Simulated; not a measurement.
# InP: response to strain, part 2 of 2

InP is deformed so: equal xx and yy strain of +3 %. What stress and forces result, by LAPW, PAW and all-electron datasets made for the crystal?

DFT PBE; a database cell (COD). «Crystal datasets» are all-electron PAW datasets made for this crystal. Earlier steps stand in the parts before.

**5. Datasets made for this crystal**

input.yaml reads:

```yaml
crystal:
  lattice:
    - [0.0, 2.94065, 2.855]
    - [2.94065, 0.0, 2.855]
    - [2.94065, 2.94065, 0.0]
  atoms:
    - { symbol: In, position: [0.0, 0.0, 0.0] }
    - { symbol: P, position: [0.5, 0.5, 0.5] }
kpoints:
  mp_grid: { grid: [11, 11, 11] }
scf:
  occupations: { method: fermi_dirac, width: 0.03 }
hamiltonian:
  xc: pbe
  pseudopotentials: { kind: all_electron, datasets: crystal }
output:
  forces: true
  stress: true
  eigenvalues: true
  efg: { contact_densities: true }
```

Run with:

```sh
$ dft run input.yaml --threads 1 --pin off --max-ram 3072MiB --backend cpu --events-out ev --progress --plain --runs-dir out
```

Standard output:

```text
hamiltonian.pseudopotentials.datasets: crystal makes datasets for this crystal and solves the spheres of its atoms anew in each pass: cutoff 240.0 eV, the density's 960.0 eV; for an error of 0.50 meV an atom under PBE, 1.0 meV for the cell; an energy difference from a run of another recipe may be off by several times the error for the cell, under r2SCAN by more, where some 0.1 meV an atom stays at smaller errors; P in spheres of 1.376 Å, 5 of its electrons in bands; In in spheres of 1.376 Å, 13 of its electrons in bands
In: output.efg is read without spin–orbit coupling, which moves field gradients at and beside such atoms by some per cent and up to a factor of two; PAW files take it under magnetization.noncollinear and magnetization.spin_orbit
Engine: dft
Pseudopotentials: kind: all_electron
Pseudopotential: In, paw, valence charge 13, recommended cutoff 240 eV (normal), Koelling and Harmon's equation, gaussian nucleus
Pseudopotential: P, paw, valence charge 5, recommended cutoff 240 eV (normal), Koelling and Harmon's equation, gaussian nucleus
Functional definition: PBE
  parameter kappa = 0.804
  parameter beta = 0.06672455060314922
  exchange = pbe_x(kappa = kappa, mu = beta*pi^2/3)
  correlation = pbe_c(beta = beta)
Crystal: 2 atoms, lattice volume = 49.377 Å³
Basis set: ecut = 240 eV, 411 PW (Γ), exchange–correlation on 48×48×48 points (8 copies of the dense FFT grid, shifted against one another)
Bands: 13, of which v1, the nominal top of the filled ones, is band 9 counted from 1 (8 counted from 0)
Symmetry: 16 space group operations
Space group: I4/mmm (ITA 139), of the structure as read, at distance tolerance 3.7e-5 Å
k-points: 126 of 1331
Non-local potential: In, projectors of the file, l = 0: 1, l = 1: 1, l = 2: 2
Non-local potential: P, projectors of the file, l = 0: 1, l = 1: 1
PAW form: soft (Blöchl's): semilocal exchange-correlation on the pseudo side does not see the compensation charge
PAW one-centre angular grid: In, 590 points (default); XC on its mesh's 1869 points in the sphere
PAW one-centre angular grid: P, 110 points (default); XC on its mesh's 1991 points in the sphere
Initial density: superposition of atomic densities (neutral atoms: chi_scale 0, normalization atom)
Initial wavefunctions: pseudopotential atomic-orbital guess
Functional: x = pbe(κ = 0.804, μ = 0.2195149727645171), c = pbe(β = 0.06672455060314922)
iter 1 solved again at ethr=5.72e-3 eV; its pass at ethr=1.00e-1 eV (dr2=1.03e0 eV) is discarded
SCF iter   1: F=—  HF=-169355.019799 eV  |F-HF|=—  |Δ(HF+E_count)|=         —  Δρ=3.05e-2  dr2=1.02e0  ethr=5.72e-3  ⟨swp⟩=3.1  Hψ=8201  notcnv=0
preconditioner: auto → Kerker (q_TF=auto, 2.306 Å⁻¹)  [metal: Δε(μ)=0.015 eV  Ē_g=13.490 eV  σ=0.030 eV  W_gap=0.12  n_scr=14 (ndim 8)  ℏωp=22.4 eV  f_vac=0.000  D(μ)=1.13/eV (n_scr^D=8)]
SCF iter   2: F=—  HF=-169354.810384 eV  |F-HF|=—  |Δ(HF+E_count)|=   2.09e-1  Δρ=1.62e-2  dr2=2.55e-1  ethr=5.65e-3  ⟨swp⟩=2.0  Hψ=3279  notcnv=0
iter 3 solved again at ethr=9.86e-5 eV; its pass at ethr=1.41e-3 eV (dr2=1.77e-2 eV) is discarded
SCF iter   3: F=—  HF=-169354.753334 eV  |F-HF|=—  |Δ(HF+E_count)|=   5.71e-2  Δρ=5.15e-3  dr2=1.78e-2  ethr=9.86e-5  ⟨swp⟩=2.0  Hψ=7244  notcnv=0
SCF iter   4: F=—  HF=-169354.749786 eV  |F-HF|=—  |Δ(HF+E_count)|=   3.55e-3  Δρ=1.08e-3  dr2=3.56e-4  ethr=9.86e-5  ⟨swp⟩=3.1  Hψ=4165  notcnv=0
SCF iter   5: F=—  HF=-169354.751365 eV  |F-HF|=—  |Δ(HF+E_count)|=   1.58e-3  Δρ=3.76e-4  dr2=5.29e-5  ethr=1.98e-6  ⟨swp⟩=3.0  Hψ=3807  notcnv=0
SCF iter   6: F=—  HF=-169354.751421 eV  |F-HF|=—  |Δ(HF+E_count)|=   5.63e-5  Δρ=1.88e-4  dr2=1.11e-5  ethr=2.94e-7  ⟨swp⟩=3.0  Hψ=3665  notcnv=0
SCF iter   7: F=—  HF=-169354.751431 eV  |F-HF|=—  |Δ(HF+E_count)|=   9.74e-6  Δρ=2.90e-5  dr2=3.28e-7  ethr=6.16e-8  ⟨swp⟩=3.0  Hψ=3320  notcnv=0
SCF iter   8: F=-169354.751431 eV  HF=-169354.751431 eV  |F-HF|=1.05e-9  |Δ(HF+E_count)|=   2.00e-7  Δρ=5.25e-6  dr2=1.08e-8  ethr=1.82e-9  ⟨swp⟩=3.0  Hψ=3940  notcnv=0
SCF 1 converged in 8 iterations: F = -169354.751432 eV  dr2 = 1.08e-8
  Residual-converged pass: ⟨swp⟩=3.0  Hψ=2954  notcnv=0  max |occ|·‖R‖ = 5.3e-6 eV (tolerance 5.3e-6 eV)  dr2=1.08e-8  dr2_onsite=2.04e-8  max |Δocc| = 7.3e-10
SCF converged after 8 iterations
Free energy (F): -169354.751432 eV
Harris-Foulkes:  -169354.751432 eV  (|F-HF|=1.05e-9)
Internal energy: -169354.748161 eV  (E = F + TS)
E sigma→0 (E₀):  -169354.749797 eV
Entropy (-TS):   -0.003272 eV (-1.636 meV/atom)
Past the cutoff: the bands carry plane waves up to 1.75 times it, of which those up to 1.5 times it add -0.000364 eV an atom, each by itself; the spheres take 0.000421 eV an atom off the energy for waves past 1.75 times it
By the cutoff:   a pressure is off by up to 0.007 GPa (1.2 times the spheres' own share and the shells' term, over an atom's volume, and 0.004 GPa: a bound that held against runs at twice the plane waves)
Past the cutoffs: a stress includes 0.0014 GPa for waves and charges beyond them, in addition to the slope of what the spheres take
In the spheres:  the bands' charges fall short by 2.5e-6 e at most (sound up to 1e-3)
Fermi energy:    9.294155 eV
--- Per-component energies (eV) ---
  The terms above E_closure are by the made datasets' own strengths, without shells solved beside the bands.
--- Forces (eV/Å), atoms counted from 1 ---
  atom   1  In     0.00000000     0.00000000     0.00000000
  atom   2  P     -0.00000000    -0.00000000    -0.00000000
  max |Σ_I F_I| component: 4.14e-30 eV/Å
--- Stress (GPa, compression-positive) ---
       -8.094553       0.000000      -0.000000
        0.000000      -8.094553      -0.000000
       -0.000000      -0.000000      -6.404022
  P = ⅓ Tr σ = -7.5310 GPa (-75.310 kbar)
--- PAW observables at the nuclei: V_zz in 10²¹ V/m², potentials from the cell's mean, atoms counted from 1 ---
  atom   1  In V_zz =    -2.533772   η = 0.0000   by run symmetry: allowed
            electrostatic potential = -7936.460452 V   contact ρ = 1132966.876973 e/Å³
  atom   2  P  V_zz =    +0.339389   η = 0.0000   by run symmetry: allowed
            electrostatic potential = -1494.954333 V   contact ρ = 16040.106438 e/Å³
--- Band table (eV; the first three rows and the last of 126) ---
  k-point 0: bands = ["-4.7632", "-4.7600", "-4.7516", "-4.7516", "-4.7447", "-1.6777", "8.7519", "8.9577", "9.2176", "9.2176", "16.3043"]
  k-point 1: bands = ["-4.7655", "-4.7619", "-4.7505", "-4.7482", "-4.7428", "-1.5928", "7.6753", "9.0719", "9.2199", "10.0891", "15.5431"]
  k-point 2: bands = ["-4.7728", "-4.7686", "-4.7492", "-4.7370", "-4.7349", "-1.3446", "6.4183", "9.1370", "9.2337", "10.9798", "14.5604"]
  k-point 125: bands = ["-4.9367", "-4.7742", "-4.7312", "-4.6838", "-4.6821", "0.7588", "5.2978", "5.9948", "7.4528", "7.9122", "13.5802"]
```

Wall time 5.8 s (1 thread of Intel Xeon 6975P-C (Granite Rapids), shared host); peak memory 0.51 GiB.

This run gives: pressure -7.53 GPa; no gap; Vzz In1 -2.53 (η = 0.00), P2 0.34 (η = 0.00) (10²¹ V/m²).

**6. Stress and forces compared**

Stress (GPa, compression positive):

```csv
method,xx,yy,zz,yz,xz,xy
LAPW,-8.09,-8.09,-6.40,0.00,0.00,0.00
PAW,-8.10,-8.10,-6.41,0.00,0.00,0.00
crystal datasets,-8.09,-8.09,-6.40,0.00,0.00,0.00
```

| method | pressure (GPa) | Vzz In1 (10²¹ V/m²) | Vzz P2 (10²¹ V/m²) | SCF cycles, all passes |
| --- | --- | --- | --- | --- |
| LAPW | -7.53 | – | – | 8 |
| PAW | -7.54 | -2.53 | 0.35 | 7 |
| crystal datasets | -7.53 | -2.53 | 0.34 | 8 |

**7. What came out**

The summary covers parts 1 to 2.

| quantity | value |
| --- | --- |
| pressure | LAPW -7.53, PAW -7.54, crystal datasets -7.53 GPa |
| largest shear or deviatoric stress (LAPW) | 1.13 GPa |

In words: The largest part of the stress beyond the pressure is 1.13 GPa in size, in the zz component; the atoms are carried along and not relaxed. No run of the undeformed cell stands beside it, so the pressure holds what the given cell had before the change. PAW: stress within 0.01 GPa of LAPW. Crystal datasets: stress within 0.01 GPa of LAPW.
